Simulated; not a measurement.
# NiSb2: other elements on the same sites, part 3 of 3

The structure type of NiSb2 is kept and its elements are changed: Ni → Mg. Wanted are volume, gap and formation energy of each.

DFT r2SCAN, scalar-relativistic, plane waves, PAW. The steps go on from the part before.

### 5 Relaxing cell and atoms (MgSb2)

input.yaml

```yaml
crystal:
  lattice:
    - [6.6317161316, 0.0, 0.0]
    - [0.0, 7.6955930373, 0.0]
    - [0.0, 0.0, 3.1608280755]
  atoms:
    - { symbol: Mg, position: [0.0, 0.0, 0.0] }
    - { symbol: Mg, position: [0.5, 0.5, 0.5] }
    - { symbol: Sb, position: [0.1519095005, 0.3666611908, 0.0] }
    - { symbol: Sb, position: [0.8480904995, 0.6333388092, 0.0] }
    - { symbol: Sb, position: [0.6519095005, 0.1333388092, 0.5] }
    - { symbol: Sb, position: [0.3480904995, 0.8666611908, 0.5] }
basis:
  ecutwfc: 500
kpoints:
  mp_grid: { grid: [6, 6, 12] }
hamiltonian:
  xc: r2scan
scf:
  occupations: { method: gaussian, width: 0.1 }
output:
  forces: true
  stress: true
  eigenvalues: true
relax:
  adjacent_minimum: "off"
  f_tol: 0.01
  max_steps: 60
  cell: { stress_tol: 0.1 }
```

On the command line:

```bash
dft run input.yaml --threads 1 --pin off --max-ram 2560MiB --backend cpu --events-out ev --progress --plain --runs-dir out
```

The log of the run:

```text
Warning: RAYON_NUM_THREADS=1 ignored (pool sized by the plan → 1); use --threads N
[... 10 set-up lines as earlier in the session ...]
Crystal: 6 atoms, lattice volume = 161.313 Å³
Basis set: ecut = 500 eV, 4095 PW (Γ), exchange–correlation on 200×240×96 points (64 copies of the dense FFT grid, shifted against one another)
Bands: 48, of which v1, the nominal top of the filled ones, is band 40 counted from 1 (39 counted from 0)
[... 1 set-up line as earlier in the session ...]
Space group: Pnnm (ITA 58), of the structure as read, at distance tolerance 5.4e-5 Å
k-points: 112 of 432
[... 10 set-up lines as earlier in the session ...]
SCF iter   1: F=—  HF=-29850.414534 eV  |F-HF|=—  |Δ(HF+E_count)|=         —  Δρ=6.31e-3  dr2=3.83e-2  dr2_τ=6.09e-3  ethr=1.77e-3  ⟨swp⟩=8.8  Hψ=22596  notcnv=0  defer=17
preconditioner: auto → Kerker (q_TF=auto, 2.427 Å⁻¹)  [metal: Δε(μ)=0.063 eV  Ē_g=8.147 eV  σ=0.100 eV  W_gap=0.33  n_scr=38 (ndim 8)  ℏωp=14.3 eV  f_vac=0.000  D(μ)=1.39/eV (n_scr^D=4)]
SCF iter   2: F=—  HF=-29850.502173 eV  |F-HF|=—  |Δ(HF+E_count)|=   8.76e-2  Δρ=3.86e-3  dr2=2.24e-2  dr2_τ=2.05e-4  ethr=4.79e-5  ⟨swp⟩=2.0  Hψ=11400  notcnv=0  defer=248
SCF iter   3: F=—  HF=-29850.506787 eV  |F-HF|=—  |Δ(HF+E_count)|=   4.61e-3  Δρ=1.12e-3  dr2=4.06e-3  dr2_τ=3.63e-5  ethr=2.80e-5  ⟨swp⟩=2.0  Hψ=6272  notcnv=0  defer=248
SCF iter   4: F=—  HF=-29850.506915 eV  |F-HF|=—  |Δ(HF+E_count)|=   1.28e-4  Δρ=3.05e-4  dr2=3.51e-4  dr2_τ=1.56e-6  ethr=5.07e-6  ⟨swp⟩=2.2  Hψ=7177  notcnv=0  defer=248
SCF iter   5: F=—  HF=-29850.506902 eV  |F-HF|=—  |Δ(HF+E_count)|=   1.36e-5  Δρ=8.07e-5  dr2=3.20e-5  dr2_τ=1.23e-7  ethr=4.39e-7  ⟨swp⟩=2.1  Hψ=9126  notcnv=0  defer=248
SCF iter   6: F=—  HF=-29850.506863 eV  |F-HF|=—  |Δ(HF+E_count)|=   3.88e-5  Δρ=2.90e-5  dr2=2.03e-6  dr2_τ=2.53e-8  ethr=4.00e-8  ⟨swp⟩=2.0  Hψ=6724  notcnv=0  defer=248
SCF iter   7: F=—  HF=-29850.506863 eV  |F-HF|=—  |Δ(HF+E_count)|=   3.88e-7  Δρ=1.14e-5  dr2=2.99e-7  dr2_τ=4.94e-9  ethr=2.54e-9  ⟨swp⟩=2.0  Hψ=8688  notcnv=0  defer=248
SCF iter   8: F=-29850.506863 eV  HF=-29850.506863 eV  |F-HF|=3.89e-9  |Δ(HF+E_count)|=   1.36e-7  Δρ=2.70e-6  dr2=1.79e-8  dr2_τ=3.06e-10  ethr=1.25e-10  ⟨swp⟩=11.2  Hψ=24712  notcnv=0
SCF 1 converged in 8 iterations: F = -29850.506863 eV  dr2 = 1.79e-8
relax step   1: F+E_penalty+E_count = -29850.50686334 eV  Δ(F+E_penalty+E_count) = +0.000e0 eV  max|allowed force component| = 2.345e-1 eV/Å  Δτ_max = 0.0000 Å  P = +0.158 GPa  Ω = 161.313 Å³  (8 SCF iters, dr2 threshold 1.00e-7 eV, accepted)
Crystal: 6 atoms, lattice volume = 162.018 Å³
Basis set: ecut = 500 eV, 4111 PW (Γ), exchange–correlation on 200×240×96 points (64 copies of the dense FFT grid, shifted against one another)
[... 2 set-up lines as earlier in the session ...]
iter 1 solved again at ethr=7.66e-6 eV; its pass at ethr=3.10e-3 eV (dr2=6.13e-3 eV) is discarded
SCF iter   1: F=—  HF=-29850.338036 eV  |F-HF|=—  |Δ(HF+E_count)|=         —  Δρ=2.61e-3  dr2=6.26e-3  dr2_τ=1.82e-1  ethr=7.66e-6  ⟨swp⟩=2.1  Hψ=30348  notcnv=0
preconditioner: auto → Kerker (q_TF=auto, 2.426 Å⁻¹)  [metal: Δε(μ)=0.027 eV  Ē_g=8.155 eV  σ=0.100 eV  W_gap=0.15  n_scr=38 (ndim 8)  ℏωp=14.3 eV  f_vac=0.000  D(μ)=2.37/eV (n_scr^D=8)]
SCF iter   2: F=—  HF=-29850.496643 eV  |F-HF|=—  |Δ(HF+E_count)|=   1.59e-1  Δρ=1.97e-3  dr2=4.81e-3  dr2_τ=1.18e-4  ethr=7.66e-6  ⟨swp⟩=3.0  Hψ=11043  notcnv=0
SCF iter   3: F=—  HF=-29850.497087 eV  |F-HF|=—  |Δ(HF+E_count)|=   4.44e-4  Δρ=9.08e-4  dr2=1.51e-3  dr2_τ=8.87e-6  ethr=6.01e-6  ⟨swp⟩=1.2  Hψ=5418  notcnv=0
SCF iter   4: F=—  HF=-29850.497163 eV  |F-HF|=—  |Δ(HF+E_count)|=   7.60e-5  Δρ=1.51e-4  dr2=8.66e-5  dr2_τ=8.24e-7  ethr=1.88e-6  ⟨swp⟩=2.0  Hψ=6407  notcnv=0
SCF iter   5: F=—  HF=-29850.497131 eV  |F-HF|=—  |Δ(HF+E_count)|=   3.26e-5  Δρ=5.53e-5  dr2=6.24e-6  dr2_τ=1.81e-7  ethr=1.08e-7  ⟨swp⟩=2.7  Hψ=9076  notcnv=0
SCF iter   6: F=—  HF=-29850.497133 eV  |F-HF|=—  |Δ(HF+E_count)|=   1.91e-6  Δρ=2.50e-5  dr2=8.16e-7  dr2_τ=3.08e-8  ethr=7.79e-9  ⟨swp⟩=2.0  Hψ=8762  notcnv=0
SCF iter   7: F=-29850.497133 eV  HF=-29850.497133 eV  |F-HF|=3.48e-8  |Δ(HF+E_count)|=   5.48e-7  Δρ=5.76e-6  dr2=5.59e-8  dr2_τ=1.05e-9  ethr=7.50e-10  ⟨swp⟩=7.2  Hψ=22974  notcnv=0
SCF 2 converged in 7 iterations: F = -29850.497133 eV  dr2 = 5.59e-8
relax step   2: F+E_penalty+E_count = -29850.49713313 eV  Δ(F+E_penalty+E_count) = +9.730e-3 eV  max|allowed force component| = 3.944e-1 eV/Å  Δτ_max = 0.0524 Å  P = +0.579 GPa  Ω = 162.018 Å³  energy of the carried Pulay correction = -6.085e-5 eV  (7 SCF iters, dr2 threshold 6.00e-7 eV, rejected (line search))
Crystal: 6 atoms, lattice volume = 162.133 Å³
Basis set: ecut = 500 eV, 4113 PW (Γ), exchange–correlation on 200×240×96 points (64 copies of the dense FFT grid, shifted against one another)
iter 1 solved again at ethr=5.66e-6 eV; its pass at ethr=3.10e-3 eV (dr2=4.53e-3 eV) is discarded
SCF iter   1: F=—  HF=-29850.450907 eV  |F-HF|=—  |Δ(HF+E_count)|=         —  Δρ=1.82e-3  dr2=4.43e-3  dr2_τ=8.67e-2  ethr=5.66e-6  ⟨swp⟩=1.8  Hψ=29538  notcnv=0
preconditioner: auto → Kerker (q_TF=auto, 2.425 Å⁻¹)  [metal: Δε(μ)=0.023 eV  Ē_g=8.116 eV  σ=0.100 eV  W_gap=0.13  n_scr=38 (ndim 8)  ℏωp=14.3 eV  f_vac=0.000  D(μ)=2.16/eV (n_scr^D=8)]
SCF iter   2: F=—  HF=-29850.537152 eV  |F-HF|=—  |Δ(HF+E_count)|=   8.62e-2  Δρ=1.35e-3  dr2=2.19e-3  dr2_τ=5.77e-5  ethr=5.54e-6  ⟨swp⟩=3.0  Hψ=10782  notcnv=0
SCF iter   3: F=—  HF=-29850.537380 eV  |F-HF|=—  |Δ(HF+E_count)|=   2.28e-4  Δρ=5.93e-4  dr2=6.12e-4  dr2_τ=4.00e-6  ethr=2.74e-6  ⟨swp⟩=1.2  Hψ=5406  notcnv=0
SCF iter   4: F=—  HF=-29850.537437 eV  |F-HF|=—  |Δ(HF+E_count)|=   5.63e-5  Δρ=9.90e-5  dr2=2.77e-5  dr2_τ=4.59e-7  ethr=7.65e-7  ⟨swp⟩=2.0  Hψ=6685  notcnv=0
SCF iter   5: F=—  HF=-29850.537448 eV  |F-HF|=—  |Δ(HF+E_count)|=   1.11e-5  Δρ=5.41e-5  dr2=6.34e-6  dr2_τ=1.82e-7  ethr=3.47e-8  ⟨swp⟩=2.0  Hψ=7708  notcnv=0
SCF iter   6: F=—  HF=-29850.537409 eV  |F-HF|=—  |Δ(HF+E_count)|=   3.86e-5  Δρ=2.49e-5  dr2=1.14e-6  dr2_τ=2.48e-8  ethr=7.92e-9  ⟨swp⟩=2.4  Hψ=8748  notcnv=0
SCF iter   7: F=—  HF=-29850.537409 eV  |F-HF|=—  |Δ(HF+E_count)|=   1.78e-7  Δρ=9.32e-6  dr2=1.85e-7  dr2_τ=3.28e-9  ethr=1.42e-9  ⟨swp⟩=2.5  Hψ=8988  notcnv=0
SCF iter   8: F=—  HF=-29850.537409 eV  |F-HF|=—  |Δ(HF+E_count)|=   1.36e-8  Δρ=3.01e-6  dr2=2.31e-8  dr2_τ=6.43e-10  ethr=2.31e-10  ⟨swp⟩=2.0  Hψ=6587  notcnv=0
SCF iter   9: F=—  HF=-29850.537409 eV  |F-HF|=—  |Δ(HF+E_count)|=  1.38e-10  Δρ=1.47e-6  dr2=4.64e-9  dr2_τ=6.80e-11  ethr=2.88e-11  ⟨swp⟩=2.5  Hψ=8011  notcnv=0
SCF iter  10: F=-29850.537409 eV  HF=-29850.537409 eV  |F-HF|=0.00e0  |Δ(HF+E_count)|=  2.47e-10  Δρ=1.80e-7  dr2=8.91e-11  dr2_τ=6.91e-13  ethr=1.00e-12  ⟨swp⟩=4.0  Hψ=23931  notcnv=0
SCF 3 converged in 10 iterations: F = -29850.537409 eV  dr2 = 8.91e-11
relax step   3: F+E_penalty+E_count = -29850.53740923 eV  Δ(F+E_penalty+E_count) = -3.055e-2 eV  max|allowed force component| = 3.538e-2 eV/Å  Δτ_max = 0.0156 Å  P = +0.023 GPa  Ω = 162.133 Å³  energy of the carried Pulay correction = -7.074e-5 eV  (10 SCF iters, accepted)
Crystal: 6 atoms, lattice volume = 162.229 Å³
Basis set: ecut = 500 eV, 4117 PW (Γ), exchange–correlation on 200×240×96 points (64 copies of the dense FFT grid, shifted against one another)
iter 1 solved again at ethr=5.86e-8 eV; its pass at ethr=3.10e-3 eV (dr2=4.68e-5 eV) is discarded
SCF iter   1: F=—  HF=-29850.538019 eV  |F-HF|=—  |Δ(HF+E_count)|=         —  Δρ=1.76e-4  dr2=4.87e-5  dr2_τ=4.58e-4  ethr=5.86e-8  ⟨swp⟩=3.0  Hψ=27684  notcnv=0
preconditioner: auto → Kerker (q_TF=auto, 2.425 Å⁻¹)  [metal: Δε(μ)=0.015 eV  Ē_g=8.121 eV  σ=0.100 eV  W_gap=0.09  n_scr=38 (ndim 8)  ℏωp=14.3 eV  f_vac=0.000  D(μ)=2.27/eV (n_scr^D=8)]
SCF iter   2: F=—  HF=-29850.538591 eV  |F-HF|=—  |Δ(HF+E_count)|=   5.72e-4  Δρ=1.30e-4  dr2=2.70e-5  dr2_τ=3.01e-7  ethr=5.86e-8  ⟨swp⟩=3.0  Hψ=10372  notcnv=0
SCF iter   3: F=—  HF=-29850.538592 eV  |F-HF|=—  |Δ(HF+E_count)|=   1.15e-6  Δρ=2.98e-5  dr2=2.45e-6  dr2_τ=3.49e-7  ethr=3.37e-8  ⟨swp⟩=2.0  Hψ=6516  notcnv=0
SCF iter   4: F=—  HF=-29850.538593 eV  |F-HF|=—  |Δ(HF+E_count)|=   7.72e-8  Δρ=2.35e-5  dr2=6.85e-7  dr2_τ=1.55e-8  ethr=3.07e-9  ⟨swp⟩=2.0  Hψ=6639  notcnv=0
SCF iter   5: F=-29850.538593 eV  HF=-29850.538593 eV  |F-HF|=3.49e-9  |Δ(HF+E_count)|=   3.10e-7  Δρ=6.12e-6  dr2=8.45e-8  dr2_τ=2.77e-9  ethr=5.25e-10  ⟨swp⟩=6.9  Hψ=22489  notcnv=0
SCF 4 converged in 5 iterations: F = -29850.538593 eV  dr2 = 8.45e-8
relax step   4: F+E_penalty+E_count = -29850.53859282 eV  Δ(F+E_penalty+E_count) = -1.184e-3 eV  max|allowed force component| = 3.627e-3 eV/Å  Δτ_max = 0.0021 Å  P = +0.014 GPa  Ω = 162.229 Å³  energy of the carried Pulay correction = -7.899e-5 eV  (5 SCF iters, dr2 threshold 4.20e-7 eV, accepted)
Crystal: 6 atoms, lattice volume = 162.269 Å³
Basis set: ecut = 500 eV, 4125 PW (Γ), exchange–correlation on 200×240×96 points (64 copies of the dense FFT grid, shifted against one another)
iter 1 solved again at ethr=1.37e-8 eV; its pass at ethr=3.10e-3 eV (dr2=1.09e-5 eV) is discarded
SCF iter   1: F=—  HF=-29850.538573 eV  |F-HF|=—  |Δ(HF+E_count)|=         —  Δρ=7.71e-5  dr2=1.35e-5  dr2_τ=6.49e-5  ethr=1.37e-8  ⟨swp⟩=3.0  Hψ=27516  notcnv=0
preconditioner: auto → Kerker (q_TF=auto, 2.425 Å⁻¹)  [metal: Δε(μ)=0.009 eV  Ē_g=8.119 eV  σ=0.100 eV  W_gap=0.05  n_scr=38 (ndim 8)  ℏωp=14.3 eV  f_vac=0.000  D(μ)=2.31/eV (n_scr^D=8)]
SCF iter   2: F=—  HF=-29850.538668 eV  |F-HF|=—  |Δ(HF+E_count)|=   9.58e-5  Δρ=5.08e-5  dr2=5.95e-6  dr2_τ=3.89e-8  ethr=1.37e-8  ⟨swp⟩=2.9  Hψ=11666  notcnv=0
SCF iter   3: F=—  HF=-29850.538668 eV  |F-HF|=—  |Δ(HF+E_count)|=   2.74e-7  Δρ=1.68e-5  dr2=7.48e-7  dr2_τ=3.53e-8  ethr=7.44e-9  ⟨swp⟩=2.0  Hψ=6522  notcnv=0
SCF iter   4: F=—  HF=-29850.538668 eV  |F-HF|=—  |Δ(HF+E_count)|=   2.34e-8  Δρ=8.95e-6  dr2=1.42e-7  dr2_τ=1.90e-9  ethr=9.35e-10  ⟨swp⟩=2.0  Hψ=6726  notcnv=0
SCF iter   5: F=—  HF=-29850.538668 eV  |F-HF|=—  |Δ(HF+E_count)|=   5.48e-8  Δρ=3.95e-6  dr2=3.53e-8  dr2_τ=7.04e-10  ethr=1.78e-10  ⟨swp⟩=2.0  Hψ=6441  notcnv=0
SCF iter   6: F=-29850.538668 eV  HF=-29850.538668 eV  |F-HF|=4.15e-10  |Δ(HF+E_count)|=   8.72e-9  Δρ=8.52e-7  dr2=2.19e-9  dr2_τ=1.60e-11  ethr=3.76e-11  ⟨swp⟩=5.0  Hψ=19216  notcnv=0
SCF 5 converged in 6 iterations: F = -29850.538668 eV  dr2 = 2.19e-9
relax step   5: F+E_penalty+E_count = -29850.53866816 eV  Δ(F+E_penalty+E_count) = -7.534e-5 eV  max|allowed force component| = 5.152e-3 eV/Å  Δτ_max = 0.0007 Å  P = -0.003 GPa  Ω = 162.269 Å³  energy of the carried Pulay correction = -8.241e-5 eV  (6 SCF iters, dr2 threshold 3.00e-8 eV, accepted)
[... 1 set-up line as earlier in the session ...]
iter 1 solved again at ethr=9.19e-8 eV; its pass at ethr=3.10e-3 eV (dr2=7.35e-5 eV) is discarded
SCF iter   1: F=—  HF=-29850.538790 eV  |F-HF|=—  |Δ(HF+E_count)|=         —  Δρ=8.93e-6  dr2=1.65e-8  dr2_τ=1.30e-7  ethr=9.19e-8  ⟨swp⟩=3.9  Hψ=37758  notcnv=0
eigensolver tolerance schedule: the retry pair's looser diagonalisation over-reported the residual by 4454.93 of it (diagonalisation noise at 0.15 of the residual, at the tolerance the schedule requests for it); recorded, not acted on — ethr = c·dr2/N_el stays at c = 1.0e-1
SCF iter   2: F=—  HF=-29850.538751 eV  |F-HF|=—  |Δ(HF+E_count)|=   3.98e-5  Δρ=4.88e-6  dr2=5.50e-9  dr2_τ=1.93e-9  ethr=2.06e-11  ⟨swp⟩=3.0  Hψ=13059  notcnv=0
SCF iter   3: F=—  HF=-29850.538751 eV  |F-HF|=—  |Δ(HF+E_count)|=   8.00e-8  Δρ=1.13e-6  dr2=5.52e-10  dr2_τ=1.04e-10  ethr=6.88e-12  ⟨swp⟩=2.0  Hψ=9882  notcnv=0
SCF iter   4: F=-29850.538751 eV  HF=-29850.538751 eV  |F-HF|=5.46e-11  |Δ(HF+E_count)|=   3.97e-9  Δρ=2.85e-7  dr2=1.39e-10  dr2_τ=4.52e-12  ethr=1.00e-12  ⟨swp⟩=7.4  Hψ=22142  notcnv=0
SCF 6 converged in 4 iterations: F = -29850.538751 eV  dr2 = 1.39e-10
relax step   6: F+E_penalty+E_count = -29850.53875077 eV  Δ(F+E_penalty+E_count) = -8.261e-5 eV  max|allowed force component| = 5.109e-3 eV/Å  Δτ_max = 0.0000 Å  P = -0.002 GPa  Ω = 162.269 Å³  stress off target by 9.74e-3 GPa  SCF on the basis re-selected at this cell (its energy is not comparable with the rows above)  (4 SCF iters)
basis re-selected at this cell: Δ(F+E_penalty+E_count) = -8.261e-5 eV, ΔP = +0.000 GPa vs the last step (what re-selecting the basis moved, of the pressure what is left beyond the Pulay correction that the steps carried, after the strain that the cell walked since its last selection, with what the two solves' SCF thresholds leave and, on support functions, any second-order correction that the steps lacked; it is no measure of the basis error at this ecutwfc). This SCF's stress stands 9.74e-3 GPa from its target on what of the cell is left free (relax.cell.stress_tol is 1.00e-1 GPa) and its largest allowed force component is 5.11e-3 eV/Å (relax.f_tol is 1.00e-2 eV/Å): within both
SCF converged after 4 iterations
Free energy (F): -29850.538751 eV
Harris-Foulkes:  -29850.538751 eV  (|F-HF|=5.46e-11)
Internal energy: -29850.527194 eV  (E = F + TS)
E sigma→0 (E₀):  -29850.532973 eV
Entropy (-TS):   -0.011557 eV (-1.926 meV/atom)
Fermi energy:    8.736882 eV
--- Per-component energies (eV) ---
  E_band       = -1448.960691
  E_kinetic    = 976.282477
  E_local      = -9563.272226  (includes V_loc(G=0)·N_el)
  E_nonlocal   = 1645.037743
  E_hartree    = 4034.230701
  E_xc         = -563.006082
  E_vxc        = -488.447373  (∫ρ·V_xc dr)
  E_paw        = -19003.220244  (= ΣΔE_a)
  E_vpaw       = -2119.524334  (= ΣTr[D̂ρ^β])
  E_aug_tail   = -0.000005  (compensation charges beyond the density's cutoff)
  E_vtau       = 32.501822  (kinetic-family band-sum trace: ∫τ·v_τ [+ j·A + Jᵃ·Aᵃ] dr)
  E_ewald      = -7378.551290
  E_core_change = 1.971732  (= ΣΔE_core)
  E_smearing   = -0.011557  (= −TS)
  E_closure    = 0.000000  (closes the sum)
  Σ components = -29850.538751   (vs F -29850.538751, Δ=0.00e0)
--- Forces (eV/Å), atoms counted from 1 ---
  atom   1  Mg    -0.00000000    -0.00000000     0.00000000
  atom   2  Mg    -0.00000000     0.00000000     0.00000000
  atom   3  Sb    -0.00510918    -0.00005338     0.00000000
  atom   4  Sb     0.00510918     0.00005338     0.00000000
  atom   5  Sb    -0.00510918     0.00005338     0.00000000
  atom   6  Sb     0.00510918    -0.00005338     0.00000000
  max |Σ_I F_I| component: 0.00e0 eV/Å
--- Stress (GPa, compression-positive) ---
        0.004641       0.000000      -0.000000
        0.000000      -0.001911       0.000000
       -0.000000       0.000000      -0.009739
  P = ⅓ Tr σ = -0.0023 GPa (-0.023 kbar)
--- Band table (eV; the first three rows and the last of 112) ---
  k-point 0: bands = ["-70.4351", "-70.4351", "-35.5393", "-35.5393", "-35.5304", "-35.5303", "-35.5269", "-35.5268", "-21.0426", "-21.0411", "-20.9235", "-20.9232", "-20.9199", "-20.9175", "-20.8542", "-20.8526", "-20.7998", "-20.7974", "-20.7914", "-20.7874", "-20.7781", "-20.7778", "-20.7734", "-20.7712", "-20.7288", "-20.7271", "-20.6924", "-20.6878", "-3.3819", "-2.2192", "-1.0180", "-0.5965", "3.5145", "4.8152", "4.8610", "4.9845", "5.1843", "8.2025", "10.9056", "11.2454", "11.5224", "11.7533", "12.1650", "12.9185", "13.7297", "13.8371", "14.0840", "15.3391"]
  k-point 1: bands = ["-70.4351", "-70.4351", "-35.5403", "-35.5403", "-35.5303", "-35.5302", "-35.5268", "-35.5268", "-21.0366", "-21.0350", "-20.9227", "-20.9204", "-20.9150", "-20.9147", "-20.8565", "-20.8550", "-20.7994", "-20.7971", "-20.7887", "-20.7849", "-20.7808", "-20.7805", "-20.7760", "-20.7739", "-20.7285", "-20.7269", "-20.6920", "-20.6876", "-3.2814", "-2.1256", "-0.9178", "-0.4981", "3.6196", "4.9007", "4.9557", "5.0836", "5.2810", "8.2772", "10.5920", "10.9685", "11.3185", "11.5229", "11.9761", "12.2142", "12.7389", "13.0308", "13.9138", "15.6132"]
  k-point 2: bands = ["-70.4349", "-70.4349", "-35.5432", "-35.5432", "-35.5300", "-35.5300", "-35.5265", "-35.5265", "-21.0207", "-21.0191", "-20.9303", "-20.9283", "-20.8918", "-20.8916", "-20.8627", "-20.8613", "-20.7984", "-20.7963", "-20.7881", "-20.7878", "-20.7831", "-20.7816", "-20.7803", "-20.7774", "-20.7277", "-20.7262", "-20.6909", "-20.6870", "-2.9822", "-1.8504", "-0.6193", "-0.2056", "3.9317", "5.1423", "5.2325", "5.3762", "5.5642", "8.4719", "8.6516", "9.9834", "10.5883", "11.0138", "11.3824", "11.6470", "11.8667", "12.5183", "13.9854", "15.0556"]
  k-point 111: bands = ["-70.4343", "-70.4343", "-35.5550", "-35.5550", "-35.5288", "-35.5288", "-35.5255", "-35.5255", "-20.9648", "-20.9648", "-20.9606", "-20.9606", "-20.8880", "-20.8880", "-20.8185", "-20.8185", "-20.8113", "-20.8113", "-20.8040", "-20.8040", "-20.7865", "-20.7865", "-20.7385", "-20.7385", "-20.7218", "-20.7218", "-20.6846", "-20.6846", "-0.4168", "-0.4168", "1.4998", "1.4998", "3.8525", "3.8525", "4.5737", "4.5737", "7.2142", "7.2142", "7.5270", "7.5270", "8.7264", "8.7264", "10.2758", "10.2758", "12.8659", "12.8659", "12.9390", "12.9390"]
--- Relaxed structure (5 steps of the walk, 4 accepted, 1 SCFs on fresh bases) ---
  F+E_penalty+E_count = -29850.53875077 eV   max|allowed force component| = 5.109e-3 eV/Å   (the final SCF, on the basis selected at the relaxed cell)
  cell:  # Å, volume = 162.2691 Å³
    - [6.59507205345848, 0.0, 0.0]
    - [0.0, 7.649955046588958, 0.0]
    - [0.0, 0.0, 3.2163061222607245]
  atoms:
    - { symbol: Mg, position: [8.719329162833549e-20, -1.8784814758792525e-20, 0.0] }
    - { symbol: Mg, position: [0.5, 0.5000000000000001, 0.5] }
    - { symbol: Sb, position: [0.14950952977103218, 0.3674696396588828, 0.0] }
    - { symbol: Sb, position: [0.8504904702289681, 0.6325303603411173, 0.0] }
    - { symbol: Sb, position: [0.6495095297710322, 0.13253036034111731, 0.5] }
    - { symbol: Sb, position: [0.35049047022896784, 0.8674696396588829, 0.5] }
```

Wall time 3 min (1 thread of AMD EPYC 9R45 (Zen 5), shared host); peak memory 1.2 GiB.

The steps of the relaxation:

```csv
step,E - E(step 1) (eV/cell),largest force component (eV/Å),pressure (GPa),volume (Å³)
1,0.0000,0.2345,0.16,161.31
2,0.0097,0.3944,0.58,162.02
3,-0.0305,0.0354,0.02,162.13
4,-0.0317,0.0036,0.01,162.23
5,-0.0318,0.0052,0.00,162.27
6,-0.0319,0.0051,0.00,162.27
```

Step 1 is the start. Step 6 repeats the geometry before it on a plane-wave basis chosen anew for that cell, so its energy need not be comparable with the rows above. Step 2 was tried and not accepted.

|  | before | after | change |
| --- | --- | --- | --- |
| a (Å) | 6.632 | 6.595 | -0.6 % |
| b (Å) | 7.696 | 7.650 | -0.6 % |
| c (Å) | 3.161 | 3.216 | +1.8 % |
| volume (Å³/atom) | 26.89 | 27.04 | +0.6 % |
| shortest distance (Å) | 2.876 | 2.829 | -1.7 % |
| space group (0.01 Å) | Pnnm | Pnnm | same |

The run keeps the 8 symmetry operations of the start, so it could not have lowered the symmetry.

### 6 Comparison

Lengths are those of the vectors of the cell that was run:

| swap | formula | volume (Å³/atom) | a (Å) | b (Å) | c (Å) | gap (eV) | space group | ΔH_f (eV/atom) |
| --- | --- | --- | --- | --- | --- | --- | --- | --- |
| none | NiSb2 | 21.13 | 5.204 | 6.306 | 3.864 | metal | Pnnm (58) | -0.194 |
| Ni → Mg | MgSb2 | 27.04 | 6.595 | 7.650 | 3.216 | metal | Pnnm (58) | -0.204 |

Lengths are those of the computed cell. Formation energies count from the elements' standard states in the same functional (gases as molecules), at zero temperature and without zero-point motion.

### 7 Outcome

The summary covers parts 1 to 3.

| quantity | value |
| --- | --- |
| Ni → Mg (MgSb2) | 27.04 Å³/atom, gap none (metal), ΔH_f -0.20 eV/atom |

**Reading.** Ni → Mg changes the volume per atom by +28.0 %. Both are metals at this level. MgSb2 has the lowest formation energy in this structure (-0.20 eV/atom). A negative value alone does not show stability: other structures and competing compounds were not computed. The runs treat Sb without spin-orbit coupling. Spin polarisation is off in the runs that give these values; a magnetic solution could lie lower.
